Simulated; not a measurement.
# HfO2: random displacements, part 2 of 3

Aim: for HfO2, compute energies and forces of randomly disturbed cells.

DFT r2SCAN, scalar-relativistic, plane waves, PAW. The steps go on from the part before.

## Step 6: At rms move = 0.068 Å

File input.yaml:

```yaml
crystal:
  lattice:
    - [3.4487926376, -0.0313029348, -0.0316877807]
    - [-0.0313029348, 3.5597759606, -0.0364848024]
    - [-0.046060684, -0.0530335326, 5.0814867701]
  atoms:
    - { symbol: Hf, position: [0.4860061559, 0.5183104709, 0.5044253975] }
    - { symbol: Hf, position: [-0.0010847411, -0.0020428035, 0.0020673913] }
    - { symbol: O, position: [-0.0093246268, 0.4924482919, 0.6941291513] }
    - { symbol: O, position: [0.4967009822, -0.0131247955, 0.8029048196] }
    - { symbol: O, position: [0.5305396411, 0.0126043231, 0.3057818385] }
    - { symbol: O, position: [-0.0028374112, 0.491804513, 0.1906914016] }
basis:
  ecutwfc: 500
kpoints:
  mp_grid: { grid: [6, 6, 6] }
hamiltonian:
  xc: r2scan
scf:
  occupations: { method: gaussian, width: 0.05 }
output:
  forces: true
  stress: true
  eigenvalues: true
```

Started as:

```bash
dft run input.yaml --threads 2 --pin off --max-ram 5120MiB --backend cpu --events-out ev --progress --plain --runs-dir out
```

Output, shortened:

```text
Warning: RAYON_NUM_THREADS=2 ignored (pool sized by the plan → 2); use --threads N
[...]
Pseudopotentials: kind: paw
Pseudopotential: Hf, paw, valence charge 26, recommended cutoff 500 eV (meta_gga), Hf.paw
Pseudopotential: O, paw, valence charge 6, recommended cutoff 500 eV (meta_gga), O.paw
Functional definition: r2SCAN
[...]
Crystal: 6 atoms, lattice volume = 62.368 Å³
[...]
  atom   3  O      0.24729727    -0.19710354     0.86984825
  atom   4  O     -0.21862268     0.17872743    -0.52225283
  atom   5  O     -0.83804767    -0.76473172     0.07815110
  atom   6  O      0.67474137     1.27335458     0.45549422
[...]
--- Stress (GPa, compression-positive) ---
       26.330688       3.386835      -0.413781
        3.386833      15.879331       2.204853
       -0.413781       2.204852      19.949363
  P = ⅓ Tr σ = 20.7198 GPa (207.198 kbar)
--- Band table (eV; the first three rows and the last of 112) ---
[...]
```

It took 52 s on 2 threads of Intel Xeon at 2.50GHz (Skylake/Cascade Lake), shared host; peak memory 0.63 GiB.

## Step 7: rms move = 0.410 Å

File input.yaml:

```yaml
crystal:
  lattice:
    - [3.4427512406, -0.0428908486, 0.0723958633]
    - [-0.0428908486, 3.5865235029, 0.1110142022]
    - [0.1052330868, 0.1613678828, 4.9184953124]
  atoms:
    - { symbol: Hf, position: [0.5531537744, 0.4603701116, 0.578357701] }
    - { symbol: Hf, position: [-0.090184754, 0.0255916393, -0.0655562559] }
    - { symbol: O, position: [0.0918530558, 0.4515207716, 0.7524931733] }
    - { symbol: O, position: [0.4287660985, 0.1037686596, 0.8008598355] }
    - { symbol: O, position: [0.4698132507, -0.0396605839, 0.2912965736] }
    - { symbol: O, position: [0.0465985746, 0.4984094018, 0.1425489724] }
basis:
  ecutwfc: 500
kpoints:
  mp_grid: { grid: [6, 6, 6] }
hamiltonian:
  xc: r2scan
scf:
  occupations: { method: gaussian, width: 0.05 }
output:
  forces: true
  stress: true
  eigenvalues: true
```

Started as:

```bash
dft run input.yaml --threads 2 --pin off --max-ram 5120MiB --backend cpu --events-out ev --progress --plain --runs-dir out
```

Output, shortened:

```text
[...]
SCF converged after 10 iterations
Free energy (F): -33737.936741 eV
[...]
E sigma→0 (E₀):  -33737.936741 eV
Fermi energy:    18.758453 eV
[...]
--- Forces (eV/Å), atoms counted from 1 ---
  atom   1  Hf     6.63827449    10.58742918   -21.50920673
  atom   2  Hf     1.42658668    -8.15916839    16.96079085
  atom   3  O    -11.64838631    12.17534480    -6.81329983
  atom   4  O      3.92118578   -15.89019615     4.46673758
  atom   5  O      2.09512220     1.37664859     2.77148236
  atom   6  O     -2.43281733    -0.09008165     4.12349247
[...]
--- Stress (GPa, compression-positive) ---
      113.278364     -13.915249      -7.795873
      -13.915251      89.055115     -52.605659
       -7.795863     -52.605644      74.146035
  P = ⅓ Tr σ = 92.1598 GPa (921.598 kbar)
--- Band table (eV; the first three rows and the last of 112) ---
[...]
```

Run time: 73 s. Hardware: 2 threads of Intel Xeon at 2.50GHz (Skylake/Cascade Lake), shared host; peak memory 0.63 GiB.

## Step 8: Point rms move = 0.329 Å

File input.yaml:

```yaml
crystal:
  lattice:
    - [3.4406371897, -0.0551194784, 0.015264994]
    - [-0.0551194784, 3.5267576, -0.0330985657]
    - [0.0221888705, -0.0481113711, 5.4185904107]
  atoms:
    - { symbol: Hf, position: [0.5333626961, 0.4742098827, 0.5193115895] }
    - { symbol: Hf, position: [-0.0423360892, 0.0480351434, -0.0841038968] }
    - { symbol: O, position: [-0.0066088437, 0.5164573316, 0.6880943759] }
    - { symbol: O, position: [0.4829482167, -0.0935982855, 0.8768251857] }
    - { symbol: O, position: [0.5392481828, 0.0105454487, 0.3371668069] }
    - { symbol: O, position: [-0.0066141627, 0.5443504792, 0.1627059387] }
basis:
  ecutwfc: 500
kpoints:
  mp_grid: { grid: [6, 6, 6] }
hamiltonian:
  xc: r2scan
scf:
  occupations: { method: gaussian, width: 0.05 }
output:
  forces: true
  stress: true
  eigenvalues: true
  write_density: true
  write_potential: true
  elf: true
  volumetric_format: npy
```

Started as:

```bash
dft run input.yaml --threads 2 --pin off --max-ram 5120MiB --backend cpu --events-out ev --progress --plain --runs-dir out
```

Output:

```text
Warning: RAYON_NUM_THREADS=2 ignored (pool sized by the plan → 2); use --threads N
[... 10 set-up lines as earlier in the session ...]
Crystal: 6 atoms, lattice volume = 65.728 Å³
Basis set: ecut = 500 eV, 1675 PW (Γ), exchange–correlation on 108×108×160 points (64 copies of the dense FFT grid, shifted against one another)
Bands: 46, of which v1, the nominal top of the filled ones, is band 38 counted from 1 (37 counted from 0)
Symmetry: 1 space group operations
Space group: P1 (ITA 1), of the structure as read, at distance tolerance 4.0e-5 Å
k-points: 112 of 216 (time reversal used)
[... 10 set-up lines as earlier in the session ...]
SCF iter   1: F=—  HF=-33746.819139 eV  |F-HF|=—  |Δ(HF+E_count)|=         —  Δρ=1.29e-2  dr2=9.08e-2  dr2_τ=5.32e-1  ethr=1.77e-3  ⟨swp⟩=6.0  Hψ=17742  notcnv=0  defer=4
preconditioner: auto → Resta (q_TF=auto, 2.795 Å⁻¹)  ε∞=5.1  [insulator: Δε(μ)=2.807 eV  Ē_g=19.118 eV  σ=0.050 eV  W_gap=1.00  n_scr=24 (ndim 8)  ℏωp=38.9 eV  f_vac=0.043  D(μ)=0.00/eV (n_scr^D=0)  ε∞_Penn≈5.1]
SCF iter   2: F=—  HF=-33746.948687 eV  |F-HF|=—  |Δ(HF+E_count)|=   1.30e-1  Δρ=6.96e-3  dr2=2.30e-2  dr2_τ=3.33e-3  ethr=1.19e-4  ⟨swp⟩=2.0  Hψ=10928  notcnv=0  defer=273
SCF iter   3: F=—  HF=-33746.945867 eV  |F-HF|=—  |Δ(HF+E_count)|=   2.82e-3  Δρ=4.29e-3  dr2=5.98e-3  dr2_τ=9.61e-4  ethr=3.02e-5  ⟨swp⟩=2.0  Hψ=8214  notcnv=0  defer=273
SCF iter   4: F=—  HF=-33746.946146 eV  |F-HF|=—  |Δ(HF+E_count)|=   2.79e-4  Δρ=1.18e-3  dr2=8.75e-4  dr2_τ=1.35e-4  ethr=7.87e-6  ⟨swp⟩=2.4  Hψ=8333  notcnv=0  defer=273
SCF iter   5: F=—  HF=-33746.946149 eV  |F-HF|=—  |Δ(HF+E_count)|=   3.34e-6  Δρ=4.11e-4  dr2=9.31e-5  dr2_τ=1.75e-5  ethr=1.15e-6  ⟨swp⟩=2.0  Hψ=8016  notcnv=0  defer=273
SCF iter   6: F=—  HF=-33746.946150 eV  |F-HF|=—  |Δ(HF+E_count)|=   8.26e-7  Δρ=1.76e-4  dr2=1.68e-5  dr2_τ=1.80e-6  ethr=1.23e-7  ⟨swp⟩=2.0  Hψ=8115  notcnv=0  defer=273
SCF iter   7: F=—  HF=-33746.946154 eV  |F-HF|=—  |Δ(HF+E_count)|=   3.98e-6  Δρ=4.45e-5  dr2=1.27e-6  dr2_τ=1.42e-7  ethr=2.21e-8  ⟨swp⟩=2.0  Hψ=9023  notcnv=0  defer=273
SCF iter   8: F=—  HF=-33746.946154 eV  |F-HF|=—  |Δ(HF+E_count)|=   1.20e-7  Δρ=2.13e-5  dr2=2.43e-7  dr2_τ=4.40e-8  ethr=1.68e-9  ⟨swp⟩=2.0  Hψ=9131  notcnv=0  defer=273
SCF iter   9: F=-33746.946154 eV  HF=-33746.946154 eV  |F-HF|=1.16e-8  |Δ(HF+E_count)|=   1.75e-7  Δρ=6.95e-6  dr2=2.70e-8  dr2_τ=3.26e-9  ethr=1.32e-10  ⟨swp⟩=14.0  Hψ=43717  notcnv=0
SCF 1 converged in 9 iterations: F = -33746.946154 eV  dr2 = 2.70e-8
  Residual-converged pass: ⟨swp⟩=1.0  Hψ=5603  notcnv=0  max |occ|·‖R‖ = 7.1e-9 eV (tolerance 1.0e-8 eV)  dr2=2.70e-8  dr2_τ=3.26e-9  dr2_onsite=1.96e-8  max |Δocc| = 0.0e0
SCF converged after 9 iterations
Free energy (F): -33746.946154 eV
Harris-Foulkes:  -33746.946154 eV  (|F-HF|=1.16e-8)
Internal energy: -33746.946154 eV  (E = F + TS)
E sigma→0 (E₀):  -33746.946154 eV
Fermi energy:    17.357635 eV
--- Per-component energies (eV) ---
  E_band       = 26.140401
  E_kinetic    = 1572.152545
  E_local      = -12248.753801  (includes V_loc(G=0)·N_el)
  E_nonlocal   = -2299.782824
  E_hartree    = 5639.631114
  E_xc         = -866.684588
  E_vxc        = -1017.848967  (∫ρ·V_xc dr)
  E_paw        = -14550.332045  (= ΣΔE_a)
  E_vpaw       = 2685.141023  (= ΣTr[D̂ρ^β])
  E_aug_tail   = 0.004110  (compensation charges beyond the density's cutoff)
  E_vtau       = 55.965405  (kinetic-family band-sum trace: ∫τ·v_τ [+ j·A + Jᵃ·Aᵃ] dr)
  E_ewald      = -10993.695945
  E_core_change = 0.515280  (= ΣΔE_core)
  E_smearing   = -0.000000  (= −TS)
  E_closure    = 0.000000  (closes the sum)
  Σ components = -33746.946154   (vs F -33746.946154, Δ=0.00e0)
--- Forces (eV/Å), atoms counted from 1 ---
  atom   1  Hf    -3.73104368     2.86321954    -8.68140070
  atom   2  Hf     6.34531395     3.11804218    10.05479576
  atom   3  O      3.23629713    -1.06725059     0.81365060
  atom   4  O     -5.35575084    -2.25836717    -4.34171115
  atom   5  O     -0.31715836    -1.21074352     2.75236908
  atom   6  O     -0.17764683    -1.44478689    -0.59764953
  max |Σ_I F_I| component: 1.14e-4 eV/Å
--- Stress (GPa, compression-positive) ---
       96.114971       8.864890      15.757469
        8.864894       8.784751       5.957242
       15.757462       5.957241       6.081826
  P = ⅓ Tr σ = 36.9938 GPa (369.938 kbar)
--- Band table (eV; the first three rows and the last of 112) ---
  k-point 0: bands = ["-47.1526", "-46.8312", "-15.8906", "-15.6138", "-15.3226", "-15.2263", "-14.9634", "-14.8285", "-5.6239", "-4.6579", "-2.2211", "-0.5592", "4.4969", "4.5138", "4.5162", "4.5572", "4.5716", "4.5973", "4.6445", "4.8390", "4.8582", "4.9396", "4.9675", "4.9829", "5.0002", "5.0507", "8.2132", "9.0851", "9.4397", "10.5926", "11.4784", "12.1504", "12.3961", "13.1903", "13.7982", "14.8301", "14.9966", "15.9384", "18.7044", "19.8448", "20.3286", "21.2111", "21.7578", "24.0341", "24.6171", "25.1910"]
  k-point 1: bands = ["-47.1526", "-46.8313", "-15.8851", "-15.6116", "-15.3197", "-15.2264", "-14.9763", "-14.8294", "-5.5940", "-4.6602", "-2.2549", "-0.5703", "4.4970", "4.5133", "4.5162", "4.5568", "4.5716", "4.5973", "4.6421", "4.8385", "4.8596", "4.9387", "4.9645", "4.9825", "5.0002", "5.0499", "8.3019", "9.1457", "9.4452", "10.6996", "11.4152", "12.1278", "12.4295", "13.0016", "13.7283", "14.7205", "14.8975", "15.9549", "18.9584", "19.8562", "20.4683", "21.2688", "21.9584", "23.9048", "24.5582", "25.0717"]
  k-point 2: bands = ["-47.1525", "-46.8314", "-15.8741", "-15.6069", "-15.3123", "-15.2274", "-15.0032", "-14.8312", "-5.5316", "-4.6658", "-2.3238", "-0.5923", "4.4971", "4.5122", "4.5162", "4.5561", "4.5717", "4.5973", "4.6374", "4.8375", "4.8621", "4.9366", "4.9593", "4.9819", "5.0000", "5.0485", "8.4893", "9.2648", "9.4592", "10.9943", "11.3127", "12.1011", "12.4263", "12.5475", "13.6318", "14.2391", "14.9979", "15.9914", "19.4657", "19.8930", "20.7697", "21.3646", "22.2509", "23.7497", "24.4455", "24.8666"]
  k-point 111: bands = ["-47.1329", "-46.8126", "-16.5162", "-16.2055", "-15.4997", "-15.3204", "-15.0185", "-14.9832", "-4.2968", "-2.3605", "-1.4776", "-0.5922", "4.4135", "4.4633", "4.5312", "4.5402", "4.5552", "4.6007", "4.6089", "4.7897", "4.8930", "4.9324", "4.9448", "4.9510", "4.9742", "5.0067", "8.5602", "8.7870", "9.6951", "9.8849", "11.1459", "11.6420", "11.9165", "12.2025", "13.8981", "13.9872", "15.3940", "15.6450", "19.5659", "19.9451", "21.2047", "21.5547", "22.2020", "22.8993", "23.2742", "23.7673"]
```

Run time: 84 s. Hardware: 2 threads of Intel Xeon at 2.50GHz (Skylake/Cascade Lake), shared host; peak memory 0.68 GiB.

Density in a lattice plane of the grid's cell (edges 3.44 and 5.42 Å, at 0.516 of the third edge), which holds Hf and O.

Values in e/Å³, 12 rows by 8 columns:
```
 0.21  0.15  0.08  0.06  0.06  0.07  0.10  0.17
 0.87  0.48  0.16  0.09  0.09  0.10  0.20  0.57
 5.37  2.35  0.45  0.15  0.15  0.19  0.59  2.80
 7.14  3.53  0.72  0.89  2.40  1.71  1.08  4.24
 2.44  1.24  0.80  5.53 18.02 12.42  2.35  1.56
 0.32  0.25  0.81  8.65 28.23 19.92  3.34  0.40
 0.14  0.12  0.32  2.61  8.14  5.85  1.11  0.19
 0.47  0.31  0.17  0.26  0.57  0.47  0.28  0.38
 3.09  1.39  0.33  0.10  0.07  0.13  0.44  1.70
 6.99  3.35  0.51  0.10  0.05  0.12  0.66  3.98
 3.69  1.69  0.34  0.08  0.04  0.09  0.43  1.96
 0.57  0.35  0.13  0.05  0.04  0.06  0.16  0.40
```
Columns run along the first of these edges and rows up along the second, over one cell in 8 and 12 even steps from the bottom left corner. Atoms in the plane (fractional): Hf at (0.53, 0.52), O at (0.99, 0.69), O at (0.99, 0.16).

ELF in the same plane.

Ten even steps from ' ' (0.02) to '@' (0.85):
```
::::....                  ..::::
....                        ....
****==::..              ..--++**
@@@@%%**--..          ..==##@@@@
%%@@@@@@**::          ::**@@@@%%
--**@@@@**....::--::..::++%%%%++
++##@@%%==..--**%%##++----##@@##
@@@@@@**::--##@@@@@@@@**--++%%@@
@@%%**--::++%%@@@@@@@@%%++::++%%
++==::..::##@@@@@@@@@@@@**::..--
..      ::**@@@@@@@@@@@@**::    
....    ..--**%%%%%%%%**--..  ..
****==::    ..------::....::==**
@@@@%%**--..          ..--**%%@@
@@@@@@@@##--        ..--##@@@@@@
**##@@@@%%++..      ::++%%@@@@##
==**@@@@%%++::      ::**%%@@%%++
##%%@@@@##==..      ::++%%@@@@%%
@@@@%%##++::        ..--**%%@@@@
####**==::            ..--++**##
```
Columns run along the first of these edges and rows up along the second, over one cell in 16 and 20 even steps from the bottom left corner. Atoms in the plane (fractional): Hf at (0.53, 0.52), O at (0.99, 0.69), O at (0.99, 0.16).

Both are smooth fields of the valence electrons: close to the nuclei they are not physical.

Outside the cores ELF peaks at 0.85 in the shell around O, 0.6 Å from O; 0.85 beside O, off the lines to its neighbours, 0.6 Å from O.

## Step 9: rms move = 0.080 Å

File input.yaml:

```yaml
crystal:
  lattice:
    - [3.5840250915, 0.0061314184, 0.0213839171]
    - [0.0061314184, 3.6036699533, -0.0572915624]
    - [0.0310832071, -0.0832777963, 5.2231153952]
  atoms:
    - { symbol: Hf, position: [0.4889279167, 0.5109226275, 0.5010780588] }
    - { symbol: Hf, position: [0.0216877672, 0.0065586662, 0.0035481184] }
    - { symbol: O, position: [0.0119788363, 0.5262563766, 0.6921240712] }
    - { symbol: O, position: [0.4924410825, 4.98565e-05, 0.8065693481] }
    - { symbol: O, position: [0.4996873911, -0.0269610784, 0.3039621013] }
    - { symbol: O, position: [-0.0147229937, 0.4831735515, 0.1927183023] }
basis:
  ecutwfc: 500
kpoints:
  mp_grid: { grid: [6, 6, 6] }
hamiltonian:
  xc: r2scan
scf:
  occupations: { method: gaussian, width: 0.05 }
output:
  forces: true
  stress: true
  eigenvalues: true
```

Started as:

```bash
dft run input.yaml --threads 2 --pin off --max-ram 5120MiB --backend cpu --events-out ev --progress --plain --runs-dir out
```

Output, shortened:

```text
[...]
SCF converged after 8 iterations
Free energy (F): -33752.227476 eV
[...]
E sigma→0 (E₀):  -33752.227476 eV
Fermi energy:    16.861182 eV
[...]
--- Forces (eV/Å), atoms counted from 1 ---
  atom   1  Hf     1.22450403    -0.75365510    -0.07810972
  atom   2  Hf    -1.26601310    -1.67232026    -0.09497465
  atom   3  O     -1.55579134    -0.63483714     0.19351268
  atom   4  O      1.63498649     0.45490864    -0.27617814
  atom   5  O     -0.55643475     1.46391897    -0.03298418
  atom   6  O      0.51869146     1.14193709     0.28878332
[...]
--- Stress (GPa, compression-positive) ---
        1.179800      -0.597171      -6.908656
       -0.597169       0.594711       2.300186
       -6.908656       2.300191       1.155018
  P = ⅓ Tr σ = 0.9765 GPa (9.765 kbar)
--- Band table (eV; the first three rows and the last of 112) ---
[...]
```

Wall time 67 s (2 threads of Intel Xeon at 2.50GHz (Skylake/Cascade Lake), shared host); peak memory 0.65 GiB.

(Part 2 of 3 ends here.)
